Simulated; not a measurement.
# MgO2: an energy map of one atom, part 2 of 2

Aim: for MgO2, map the energy of atom 2 (O) over a plane.

DFT PBEsol, scalar-relativistic, plane waves, PAW. The steps go on from the part before.

### Step 11. Point p = -0.100, q = -0.200

input.yaml reads:

```yaml
crystal:
  lattice:
    - [1.604761016, 0.9265092046, 3.4939788749]
    - [-1.604761016, 0.9265092046, 3.4939788749]
    - [0.0, -1.8530184092, 3.4939788749]
  atoms:
    - { symbol: Mg, position: [0.0, 0.0, 0.0] }
    - { symbol: O, position: [0.3785482692, 0.4408628437, 0.4097055565] }
    - { symbol: O, position: [0.571214, 0.571214, 0.571214] }
basis:
  ecutwfc: 420
kpoints:
  mp_grid: { grid: [12, 12, 12] }
hamiltonian:
  xc: pbesol
scf:
  occupations: { method: gaussian, width: 0.05 }
output:
  forces: true
  stress: true
  eigenvalues: true
```

The run is started by

```sh
dft run input.yaml --threads 1 --pin off --max-ram 2560MiB --backend cpu --events-out ev --progress --plain --runs-dir out
```

Output, cut to the lines that bear on the results:

```text
Warning: RAYON_NUM_THREADS=1 ignored (pool sized by the plan → 1); use --threads N
[...]
Pseudopotentials: kind: paw
Pseudopotential: Mg, paw, valence charge 10, recommended cutoff 420 eV (normal), Mg.paw
Pseudopotential: O, paw, valence charge 6, recommended cutoff 420 eV (normal), O.paw
Functional definition: PBEsol
[...]
Crystal: 3 atoms, lattice volume = 31.170 Å³
Basis set: ecut = 420 eV, 617 PW (Γ), exchange–correlation on 54×54×54 points (8 copies of the dense FFT grid, shifted against one another)
Bands: 15, of which v1, the nominal top of the filled ones, is band 11 counted from 1 (10 counted from 0)
Symmetry: 1 space group operations
Space group: P1 (ITA 1), of the structure as read, at distance tolerance 3.1e-5 Å
k-points: 868 of 1728 (time reversal used)
[...]
SCF iter   1: F=—  HF=-3033.195472 eV  |F-HF|=—  |Δ(HF+E_count)|=         —  Δρ=1.33e-2  dr2=4.11e-2  ethr=1.77e-3  ⟨swp⟩=5.3  Hψ=69356  notcnv=0
[...]
SCF iter   7: F=-3033.182130 eV  HF=-3033.182130 eV  |F-HF|=7.89e-9  |Δ(HF+E_count)|=   1.63e-7  Δρ=6.56e-6  dr2=5.72e-9  ethr=4.55e-10  ⟨swp⟩=5.3  Hψ=56951  notcnv=0
[...]
SCF converged after 7 iterations
Free energy (F): -3033.182130 eV
[...]
E sigma→0 (E₀):  -3033.182130 eV
Fermi energy:    6.074350 eV
[...]
--- Forces (eV/Å), atoms counted from 1 ---
  atom   1  Mg    -0.69359135     0.12794591    -0.68905599
  atom   2  O      0.86191970    -0.14057392     3.40752233
  atom   3  O     -0.16832015     0.01262770    -2.71839500
[...]
--- Stress (GPa, compression-positive) ---
        4.017756      -3.801592       0.825785
       -3.801591       3.660954      -0.594459
        0.825790      -0.594460     -19.905407
  P = ⅓ Tr σ = -4.0756 GPa (-40.756 kbar)
--- Band table (eV; the first three rows and the last of 868) ---
  k-point 0: bands = ["-66.6905", "-33.6628", "-33.6242", "-33.6211", "-13.8959", "-9.0493", "-0.6892", "3.3784", "3.5750", "4.5131", "4.6260", "8.4677", "10.8116", "18.0248", "20.8878"]
[...]
```

It took 39 s on 1 thread of Intel Xeon Platinum 8259CL at 2.50GHz (Skylake/Cascade Lake), shared host; peak memory 0.73 GiB.

### Step 12. Point p = -0.100, q = 0.000

input.yaml: that of step 11 with these lines changed.

```diff
@@ -7,3 +7,3 @@
     - { symbol: Mg, position: [0.0, 0.0, 0.0] }
-    - { symbol: O, position: [0.3785482692, 0.4408628437, 0.4097055565] }
+    - { symbol: O, position: [0.3976287127, 0.4599432873, 0.428786] }
     - { symbol: O, position: [0.571214, 0.571214, 0.571214] }
```

The run is started by

```sh
dft run input.yaml --threads 1 --pin off --max-ram 2560MiB --backend cpu --events-out ev --progress --plain --runs-dir out
```

Output, cut to the lines that bear on the results:

```text
[...]
SCF converged after 6 iterations
Free energy (F): -3033.618448 eV
[...]
E sigma→0 (E₀):  -3033.618448 eV
Fermi energy:    7.436105 eV
[...]
--- Forces (eV/Å), atoms counted from 1 ---
  atom   1  Mg    -0.37339491     0.06940198    -0.06261623
  atom   2  O      0.48103007    -0.08034193     0.43020128
  atom   3  O     -0.10764701     0.01093954    -0.36781753
[...]
--- Stress (GPa, compression-positive) ---
       -3.293255      -1.840174       0.974620
       -1.840174      -3.486786      -0.378039
        0.974626      -0.378040      -7.472190
  P = ⅓ Tr σ = -4.7507 GPa (-47.507 kbar)
--- Band table (eV; the first three rows and the last of 868) ---
  k-point 0: bands = ["-66.8066", "-33.7679", "-33.7403", "-33.7386", "-14.9077", "-8.1897", "-1.3915", "2.9318", "3.0493", "5.4562", "5.5074", "10.7724", "11.0689", "18.2372", "20.1189"]
[...]
```

Wall time 38 s (1 thread of Intel Xeon Platinum 8259CL at 2.50GHz (Skylake/Cascade Lake), shared host); peak memory 0.75 GiB.

### Step 13. p = -0.100, q = 0.200

input.yaml: that of step 12 with these lines changed.

```diff
@@ -7,3 +7,3 @@
     - { symbol: Mg, position: [0.0, 0.0, 0.0] }
-    - { symbol: O, position: [0.3976287127, 0.4599432873, 0.428786] }
+    - { symbol: O, position: [0.4167091563, 0.4790237308, 0.4478664435] }
     - { symbol: O, position: [0.571214, 0.571214, 0.571214] }
```

The run is started by

```sh
dft run input.yaml --threads 1 --pin off --max-ram 2560MiB --backend cpu --events-out ev --progress --plain --runs-dir out
```

Output, cut to the lines that bear on the results:

```text
Warning: RAYON_NUM_THREADS=1 ignored (pool sized by the plan → 1); use --threads N
[...]
[... 4 set-up lines as earlier in the session ...]
[...]
Crystal: 3 atoms, lattice volume = 31.170 Å³
Basis set: ecut = 420 eV, 617 PW (Γ), exchange–correlation on 54×54×54 points (8 copies of the dense FFT grid, shifted against one another)
Bands: 15, of which v1, the nominal top of the filled ones, is band 11 counted from 1 (10 counted from 0)
[... 2 set-up lines as earlier in the session ...]
k-points: 868 of 1728 (time reversal used)
[...]
SCF iter   1: F=—  HF=-3033.015627 eV  |F-HF|=—  |Δ(HF+E_count)|=         —  Δρ=1.21e-2  dr2=4.19e-2  ethr=1.77e-3  ⟨swp⟩=5.4  Hψ=70215  notcnv=0
[...]
SCF iter   7: F=-3033.004057 eV  HF=-3033.004057 eV  |F-HF|=1.23e-9  |Δ(HF+E_count)|=   1.19e-7  Δρ=9.68e-6  dr2=1.70e-8  ethr=4.55e-10  ⟨swp⟩=5.8  Hψ=57764  notcnv=0
[...]
SCF converged after 7 iterations
Free energy (F): -3033.004057 eV
[...]
E sigma→0 (E₀):  -3033.004057 eV
Fermi energy:    8.956383 eV
[...]
--- Forces (eV/Å), atoms counted from 1 ---
  atom   1  Mg    -0.16164425     0.03227164     0.60617080
  atom   2  O     -0.31986702    -0.04838878    -7.93358390
  atom   3  O      0.48153694     0.01611616     7.32768472
[...]
--- Stress (GPa, compression-positive) ---
       -8.084016      -0.566898       3.827359
       -0.566898      -8.420919      -0.198031
        3.827359      -0.198032      38.959672
  P = ⅓ Tr σ = 7.4849 GPa (74.849 kbar)
--- Band table (eV; the first three rows and the last of 868) ---
  k-point 0: bands = ["-66.9002", "-33.8592", "-33.8317", "-33.8298", "-17.1450", "-6.9782", "-2.0078", "1.9231", "1.9822", "6.7565", "6.7854", "10.8005", "15.0971", "18.3136", "19.0910"]
[...]
```

Run time: 39 s. Hardware: 1 thread of Intel Xeon Platinum 8259CL at 2.50GHz (Skylake/Cascade Lake), shared host; peak memory 0.74 GiB.

### Step 14. At p = 0.000, q = -0.100

input.yaml: that of step 13 with these lines changed.

```diff
@@ -7,3 +7,3 @@
     - { symbol: Mg, position: [0.0, 0.0, 0.0] }
-    - { symbol: O, position: [0.4167091563, 0.4790237308, 0.4478664435] }
+    - { symbol: O, position: [0.4192457782, 0.4192457782, 0.4192457782] }
     - { symbol: O, position: [0.571214, 0.571214, 0.571214] }
```

The run is started by

```sh
dft run input.yaml --threads 1 --pin off --max-ram 2560MiB --backend cpu --events-out ev --progress --plain --runs-dir out
```

Output, cut to the lines that bear on the results:

```text
Warning: RAYON_NUM_THREADS=1 ignored (pool sized by the plan → 1); use --threads N
[...]
[... 4 set-up lines as earlier in the session ...]
[...]
Crystal: 3 atoms, lattice volume = 31.170 Å³
Basis set: ecut = 420 eV, 617 PW (Γ), exchange–correlation on 54×54×54 points (8 copies of the dense FFT grid, shifted against one another)
Bands: 15, of which v1, the nominal top of the filled ones, is band 11 counted from 1 (10 counted from 0)
Symmetry: 6 space group operations
Space group: R3m (ITA 160), of the structure as read, at distance tolerance 3.1e-5 Å
k-points: 189 of 1728 (time reversal used)
[...]
SCF iter   1: F=—  HF=-3033.521508 eV  |F-HF|=—  |Δ(HF+E_count)|=         —  Δρ=1.32e-2  dr2=4.48e-2  ethr=1.77e-3  ⟨swp⟩=5.2  Hψ=15047  notcnv=0
[...]
SCF iter   7: F=-3033.507640 eV  HF=-3033.507640 eV  |F-HF|=1.02e-8  |Δ(HF+E_count)|=   5.84e-8  Δρ=6.60e-6  dr2=6.21e-9  ethr=2.90e-10  ⟨swp⟩=2.6  Hψ=9815  notcnv=0
[...]
SCF converged after 7 iterations
Free energy (F): -3033.507640 eV
[...]
E sigma→0 (E₀):  -3033.507640 eV
Fermi energy:    6.663159 eV
[...]
--- Forces (eV/Å), atoms counted from 1 ---
  atom   1  Mg     0.00000000     0.00000000    -0.31265064
  atom   2  O     -0.00000000     0.00000000     2.21844825
  atom   3  O      0.00000000    -0.00000000    -1.90579821
[...]
--- Stress (GPa, compression-positive) ---
       -0.449905       0.000000       0.000000
        0.000000      -0.449905       0.000000
        0.000000       0.000000     -16.379014
  P = ⅓ Tr σ = -5.7596 GPa (-57.596 kbar)
--- Band table (eV; the first three rows and the last of 189) ---
  k-point 0: bands = ["-66.7447", "-33.7115", "-33.6767", "-33.6767", "-14.2999", "-8.6511", "-1.0480", "3.2868", "3.2868", "4.9875", "4.9875", "9.6344", "10.7987", "18.1395", "21.0014"]
[...]
```

Run time: 9.8 s. Hardware: 1 thread of Intel Xeon Platinum 8259CL at 2.50GHz (Skylake/Cascade Lake), shared host; peak memory 0.44 GiB.

### Step 15. p = 0.000, q = 0.100

input.yaml: that of step 14 with these lines changed.

```diff
@@ -7,3 +7,3 @@
     - { symbol: Mg, position: [0.0, 0.0, 0.0] }
-    - { symbol: O, position: [0.4192457782, 0.4192457782, 0.4192457782] }
+    - { symbol: O, position: [0.4383262218, 0.4383262218, 0.4383262218] }
     - { symbol: O, position: [0.571214, 0.571214, 0.571214] }
```

The run is started by

```sh
dft run input.yaml --threads 1 --pin off --max-ram 2560MiB --backend cpu --events-out ev --progress --plain --runs-dir out
```

Output, cut to the lines that bear on the results:

```text
[...]
SCF converged after 7 iterations
Free energy (F): -3033.524799 eV
[...]
E sigma→0 (E₀):  -3033.524799 eV
Fermi energy:    8.284200 eV
[...]
--- Forces (eV/Å), atoms counted from 1 ---
  atom   1  Mg     0.00000000     0.00000000     0.32315293
  atom   2  O     -0.00000000    -0.00000000    -2.92746237
  atom   3  O      0.00000000     0.00000000     2.60484469
[...]
--- Stress (GPa, compression-positive) ---
       -6.511911       0.000000       0.000000
       -0.000000      -6.511911       0.000000
       -0.000000       0.000000      10.917829
  P = ⅓ Tr σ = -0.7020 GPa (-7.020 kbar)
--- Band table (eV; the first three rows and the last of 189) ---
  k-point 0: bands = ["-66.8527", "-33.8117", "-33.7846", "-33.7846", "-15.8690", "-7.5906", "-1.7193", "2.5428", "2.5428", "6.1055", "6.1055", "10.7891", "12.9813", "18.5627", "19.2017"]
[...]
```

Wall time 8.4 s (1 thread of Intel Xeon Platinum 8259CL at 2.50GHz (Skylake/Cascade Lake), shared host); peak memory 0.43 GiB.

### Step 16. Point p = -0.100, q = -0.100

input.yaml: that of step 15 with these lines changed.

```diff
@@ -7,3 +7,3 @@
     - { symbol: Mg, position: [0.0, 0.0, 0.0] }
-    - { symbol: O, position: [0.4383262218, 0.4383262218, 0.4383262218] }
+    - { symbol: O, position: [0.3880884909, 0.4504030655, 0.4192457782] }
     - { symbol: O, position: [0.571214, 0.571214, 0.571214] }
@@ -21 +21,5 @@
   eigenvalues: true
+  write_density: true
+  write_potential: true
+  elf: true
+  volumetric_format: npy
```

The run is started by

```sh
dft run input.yaml --threads 1 --pin off --max-ram 2560MiB --backend cpu --events-out ev --progress --plain --runs-dir out
```

Output, cut to the lines that bear on the results:

```text
[...]
SCF converged after 7 iterations
Free energy (F): -3033.473142 eV
[...]
E sigma→0 (E₀):  -3033.473142 eV
Fermi energy:    6.682693 eV
[...]
--- Forces (eV/Å), atoms counted from 1 ---
  atom   1  Mg    -0.52006964     0.09586771    -0.38780025
  atom   2  O      0.69595329    -0.10635378     2.31101194
  atom   3  O     -0.17588182     0.01048560    -1.92321136
[...]
--- Stress (GPa, compression-positive) ---
        0.120410      -2.727655       0.747645
       -2.727654      -0.130741      -0.482877
        0.747648      -0.482878     -16.474692
  P = ⅓ Tr σ = -5.4950 GPa (-54.950 kbar)
--- Band table (eV; the first three rows and the last of 868) ---
  k-point 0: bands = ["-66.7483", "-33.7144", "-33.6821", "-33.6799", "-14.2876", "-8.6701", "-1.0467", "3.2129", "3.3688", "4.9359", "5.0138", "9.6040", "10.7872", "18.0941", "20.8158"]
[...]
```

Wall time 70 s (1 thread of Intel Xeon Platinum 8259CL at 2.50GHz (Skylake/Cascade Lake), shared host); peak memory 0.71 GiB.

Density in a lattice plane of the grid's cell (edges 3.95 and 3.95 Å, at 0.000 of the third edge), which holds Mg.

Ten even steps from ' ' (0.03 e/Å³) to '@' (31.41 e/Å³):
```
##%%**--..                                  ..==
--====--..                                    ..
  ..::....                                      
                                                
                                                
                                                
                                                
                                                
                                                
                                                
                                                
                                                
                                                
                                                
                                                
                                                
                                        ....::..
--..                                    ..--====
##==..                                  ..--**%%
@@##==..                                  ..==##
```
Columns run along the first of these edges and rows up along the second, over one cell in 24 and 20 even steps from the bottom left corner. Atoms in the plane (fractional): Mg at (0.00, 0.00).

ELF in the same plane.

Values, 12 rows by 12 columns:
```
0.35 0.33 0.39 0.08 0.03 0.04 0.02 0.02 0.03 0.03 0.06 0.32
0.28 0.39 0.38 0.13 0.04 0.08 0.06 0.03 0.02 0.04 0.04 0.06
0.02 0.08 0.13 0.07 0.04 0.15 0.21 0.10 0.03 0.03 0.05 0.03
0.03 0.04 0.04 0.04 0.05 0.12 0.28 0.28 0.13 0.03 0.02 0.03
0.02 0.05 0.12 0.18 0.12 0.08 0.16 0.30 0.26 0.08 0.02 0.01
0.01 0.03 0.11 0.31 0.32 0.15 0.07 0.15 0.25 0.16 0.05 0.02
0.02 0.02 0.05 0.20 0.40 0.35 0.15 0.08 0.11 0.11 0.06 0.03
0.03 0.03 0.03 0.07 0.26 0.41 0.32 0.12 0.04 0.04 0.03 0.03
0.02 0.05 0.05 0.03 0.07 0.21 0.32 0.18 0.04 0.07 0.14 0.08
0.28 0.06 0.05 0.05 0.03 0.05 0.12 0.12 0.04 0.13 0.38 0.39
0.35 0.31 0.06 0.04 0.03 0.02 0.03 0.05 0.04 0.08 0.39 0.33
0.18 0.35 0.28 0.02 0.03 0.02 0.01 0.02 0.03 0.02 0.28 0.35
```
Columns run along the first of these edges and rows up along the second, over one cell in 12 and 12 even steps from the bottom left corner. Atoms in the plane (fractional): Mg at (0.00, 0.00).

Both are smooth fields of the valence electrons: close to the nuclei they are not physical.

Outside the cores ELF peaks at 0.90 in the shell around O, 0.7 Å from O; 0.90 beside O, off the lines to its neighbours, 0.6 Å from O.

### Step 17. Point p = -0.100, q = 0.100

input.yaml: that of step 16 with these lines changed.

```diff
@@ -7,3 +7,3 @@
     - { symbol: Mg, position: [0.0, 0.0, 0.0] }
-    - { symbol: O, position: [0.3880884909, 0.4504030655, 0.4192457782] }
+    - { symbol: O, position: [0.4071689345, 0.4694835091, 0.4383262218] }
     - { symbol: O, position: [0.571214, 0.571214, 0.571214] }
@@ -21,5 +21 @@
   eigenvalues: true
-  write_density: true
-  write_potential: true
-  elf: true
-  volumetric_format: npy
```

The run is started by

```sh
dft run input.yaml --threads 1 --pin off --max-ram 2560MiB --backend cpu --events-out ev --progress --plain --runs-dir out
```

Output, cut to the lines that bear on the results:

```text
[...]
SCF converged after 7 iterations
Free energy (F): -3033.516647 eV
[...]
E sigma→0 (E₀):  -3033.516647 eV
Fermi energy:    8.287121 eV
[...]
--- Forces (eV/Å), atoms counted from 1 ---
  atom   1  Mg    -0.25431010     0.04834775     0.27116942
  atom   2  O      0.17160173    -0.06130503    -2.73476666
  atom   3  O      0.08275580     0.01295358     2.46410631
[...]
--- Stress (GPa, compression-positive) ---
       -6.093733      -1.124831       1.846453
       -1.124831      -6.302607      -0.282739
        1.846450      -0.282740       9.846364
  P = ⅓ Tr σ = -0.8500 GPa (-8.500 kbar)
--- Band table (eV; the first three rows and the last of 868) ---
  k-point 0: bands = ["-66.8603", "-33.8190", "-33.7933", "-33.7917", "-15.8327", "-7.6180", "-1.7147", "2.5155", "2.6011", "6.0620", "6.0975", "10.7774", "12.9240", "18.4944", "19.2279"]
[...]
```

Run time: 43 s. Hardware: 1 thread of Intel Xeon Platinum 8259CL at 2.50GHz (Skylake/Cascade Lake), shared host; peak memory 0.74 GiB.

### Step 18. Results of the scan

Energy above the undisturbed cell in eV/cell; points alike by symmetry are filled in, and a dash was not computed:

```
 p \ q  -0.200  -0.100  0.000  0.100  0.200
-0.200   0.593   0.276  0.099  0.155  0.596
-0.100   0.460   0.169  0.024  0.126  0.638
 0.000   0.417   0.135  0.000  0.117  0.655
 0.100   0.460   0.169  0.024  0.126  0.638
 0.200   0.593   0.276  0.099  0.155  0.596
```

Pressure in GPa:

| p \ q | -0.200 | -0.100 | 0.000 | 0.100 | 0.200 |
| --- | --- | --- | --- | --- | --- |
| -0.200 | -2.8 | -4.7 | -4.5 | -1.2 | 6.2 |
| -0.100 | -4.1 | -5.5 | -4.8 | -0.8 | 7.5 |
| 0.000 | -4.5 | -5.8 | -4.8 | -0.7 | 7.9 |
| 0.100 | -4.1 | -5.5 | -4.8 | -0.8 | 7.5 |
| 0.200 | -2.8 | -4.7 | -4.5 | -1.2 | 6.2 |

Gap on the mesh in eV:

| p \ q | -0.200 | -0.100 | 0.000 | 0.100 | 0.200 |
| --- | --- | --- | --- | --- | --- |
| -0.200 | 0.65 | 1.26 | 1.98 | 2.70 | 3.00 |
| -0.100 | 0.79 | 1.40 | 2.11 | 2.81 | 2.92 |
| 0.000 | 0.92 | 1.53 | 2.23 | 2.92 | 2.95 |
| 0.100 | 0.79 | 1.40 | 2.11 | 2.81 | 2.92 |
| 0.200 | 0.65 | 1.26 | 1.98 | 2.70 | 3.00 |

### Step 19. Summary of results

What follows sums up all 2 parts.

| quantity | value |
| --- | --- |
| highest point | 0.655 eV/cell at (p, q) = (0.000, 0.200) |
| lowest point away from the origin | 0.024 eV/cell at (-0.100, 0.000) |

What this shows: The undisturbed cell is the lowest computed point. Read as harmonic, the points at ±0.100 Å give force constants of 4.75 eV/Å² along p and 25.19 eV/Å² along q: the atom moves more easily along p. The gap on the mesh runs from 0.65 to 3.00 eV over the map.
